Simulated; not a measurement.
Program: an electronic-structure code.

Input file:

```yaml
crystal:
  lattice:
    - [5.382786, 0.0, 0.0]
    - [0.0, 7.612409, 0.0]
    - [0.0, 0.0, 16.03709]
  atoms:
    - { symbol: W, position: [0.0, 0.0, 0.0623555] }
    - { symbol: O, position: [0.0, 0.25, 0.0623555] }
    - { symbol: O, position: [0.77373329, 0.00019725, 0.14115465] }
    - { symbol: O, position: [0.30539485, 0.00014369, 0.10033293] }
    - { symbol: W, position: [0.47856935, 3.131e-05, 0.23905722] }
    - { symbol: O, position: [0.49411136, 0.25472982, 0.21572351] }
    - { symbol: O, position: [0.17421698, -0.0019775, 0.27219603] }
    - { symbol: O, position: [0.64564797, -0.00051294, 0.33025558] }
    - { symbol: W, position: [0.0, 0.5, 0.0623555] }
    - { symbol: O, position: [0.0, 0.75, 0.0623555] }
    - { symbol: O, position: [0.75321375, 0.49965383, 0.13544764] }
    - { symbol: O, position: [0.29295832, 0.50021921, 0.11473927] }
    - { symbol: W, position: [0.49010621, 0.49978066, 0.22235836] }
    - { symbol: O, position: [0.49692708, 0.74480539, 0.21544852] }
    - { symbol: O, position: [0.20174403, 0.50071825, 0.28712294] }
    - { symbol: O, position: [0.71516055, 0.49957143, 0.31147245] }
    - { symbol: Si, position: [0.98408439, 0.53504463, 0.35786606] }
    - { symbol: H, position: [1.01489548, 0.40208119, 0.42484468] }
    - { symbol: H, position: [0.99683386, 0.71962011, 0.38683527] }
basis:
  ecutwfc: 420.0
kpoints:
  mp_grid: { grid: [2, 2, 1] }
hamiltonian:
  xc: pbe
  dispersion: d3bj
  pseudopotentials: { kind: paw, paw: { folder: soft_1 } }
scf:
  occupations: { method: fermi_dirac, width: 0.05 }
  lower_state_search: "off"
  max_iter: 75
neb:
  images: 3
  f_tol: 0.05
  max_iterations: 8
  order_check: false
  spring: 100.0
  optimiser: fire
  constraints: [{ sites: [0, 1, 8, 9] }]
  final_atoms:
    - { symbol: H, position: [1.01133108, 0.60323591, 0.42069159] }
    - { symbol: H, position: [0.89679639, 1.00080034, 0.29961867] }
    - { symbol: Si, position: [0.94046653, 0.54333472, 0.33644518] }
    - { symbol: O, position: [0.6572997, 0.5098132, 0.32111597] }
    - { symbol: O, position: [0.14583219, 0.50798629, 0.27026893] }
    - { symbol: O, position: [0.47320232, 0.74624863, 0.21377399] }
    - { symbol: W, position: [0.47324116, 0.49963767, 0.20623101] }
    - { symbol: O, position: [0.32623526, 0.49815596, 0.09278294] }
    - { symbol: O, position: [0.75496025, 0.4974735, 0.1405974] }
    - { symbol: O, position: [0.0, 0.75000005, 0.06235545] }
    - { symbol: W, position: [0.0, 0.50000003, 0.06235545] }
    - { symbol: O, position: [0.7120083, -0.00575044, 0.30887839] }
    - { symbol: O, position: [0.18968655, -0.00664508, 0.28742978] }
    - { symbol: O, position: [0.46738612, 0.25429838, 0.21899477] }
    - { symbol: W, position: [0.46069155, -0.00125179, 0.22760944] }
    - { symbol: O, position: [0.29627616, 0.0013931, 0.11521466] }
    - { symbol: O, position: [0.75162705, 0.00132637, 0.13414307] }
    - { symbol: O, position: [0.0, 0.25000002, 0.06235545] }
    - { symbol: W, position: [0.0, 0.0, 0.06235545] }
```

Command:

```bash
$ dft run input.yaml --threads 2 --pin off --max-ram 5120MiB --backend cpu --events-out ev --progress --plain --runs-dir out
```

**Question.** Does this input run?

**Answer.** The input was rejected before any iteration.

```
Error: 12 input errors — fix all and re-run
  1. invalid value for `neb.final_atoms`: atom 0 is H but atom 0 of crystal.atoms is W — the final endpoint must list the same atoms in the same order
  2. invalid value for `neb.final_atoms`: atom 1 is H but atom 1 of crystal.atoms is O — the final endpoint must list the same atoms in the same order
  3. invalid value for `neb.final_atoms`: atom 2 is Si but atom 2 of crystal.atoms is O — the final endpoint must list the same atoms in the same order
  4. invalid value for `neb.final_atoms`: atom 4 is O but atom 4 of crystal.atoms is W — the final endpoint must list the same atoms in the same order
  5. invalid value for `neb.final_atoms`: atom 6 is W but atom 6 of crystal.atoms is O — the final endpoint must list the same atoms in the same order
  6. invalid value for `neb.final_atoms`: atom 8 is O but atom 8 of crystal.atoms is W — the final endpoint must list the same atoms in the same order
  7. invalid value for `neb.final_atoms`: atom 10 is W but atom 10 of crystal.atoms is O — the final endpoint must list the same atoms in the same order
  8. invalid value for `neb.final_atoms`: atom 12 is O but atom 12 of crystal.atoms is W — the final endpoint must list the same atoms in the same order
  9. invalid value for `neb.final_atoms`: atom 14 is W but atom 14 of crystal.atoms is O — the final endpoint must list the same atoms in the same order
 10. invalid value for `neb.final_atoms`: atom 16 is O but atom 16 of crystal.atoms is Si — the final endpoint must list the same atoms in the same order
 11. invalid value for `neb.final_atoms`: atom 17 is O but atom 17 of crystal.atoms is H — the final endpoint must list the same atoms in the same order
 12. invalid value for `neb.final_atoms`: atom 18 is W but atom 18 of crystal.atoms is H — the final endpoint must list the same atoms in the same order
```

The PBE-D3(BJ) path search behind this (19 atoms in its input) lasted 0.03 s of wall time on 2 threads of Arm Neoverse V1. The host was shared, and the program was a development build.
